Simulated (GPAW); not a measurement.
Runs of GPAW 26.7.0 on CsH. The structure is cubic, space group Fm-3m (No. 225). The conventional cell has a = 6.376 Å, b = 6.376 Å, c = 6.376 Å, α = 90.00°, β = 90.00°, γ = 90.00°. Cs (site symmetry m-3m) is surrounded by 6 H at 3.19 Å. Around H (site symmetry m-3m) lie 6 Cs at 3.19 Å. 

```csv
level,gap on the mesh (eV),pressure (GPa),relaxed volume (Å³/atom)
PBEsol+D3,2.28,0.1,(b)
PBEsol+D4,(c),0.0,28.95
PBEsol,2.34,0.0,(a)
PBEsol+D3(BJ),2.24,0.0,28.59
PBEsol+D3(BJ)+ATM,2.25,0.0,28.70
```

Alike in all rows: task relaxation of cell and atoms; potentials or basis PAW data sets generated in the run's folder for this functional, pw; no spin polarisation; cell relaxed; k mesh 7 × 7 × 7; cutoff (eV) 600; smearing fermi-dirac 0.05 eV.

Fill in the values left out.

(a) 30.58; (b) 29.32; (c) 2.26.

Caveats: the real-space grid changes only in steps as the cell moves; spin-orbit coupling is left out, which moves the levels of the heavy elements; an odd mesh through Γ misses points on the zone boundary, where band edges often lie.

A k mesh can miss the band edges, and the runs leave out spin-orbit coupling on Cs.

Timing: 5 timed runs behind this (inputs of 2 atoms) took 35 to 77 s of wall time each (median 45 s), on one thread of Arm Neoverse V1. Of these: PBEsol cell relaxation, 35 s; PBEsol+D3 cell relaxation, 35 s; PBEsol+D3(BJ) cell relaxation, 45 s; PBEsol+D4 cell relaxation, 77 s. Each time covers all that its run computed. The hosts were shared with other jobs.
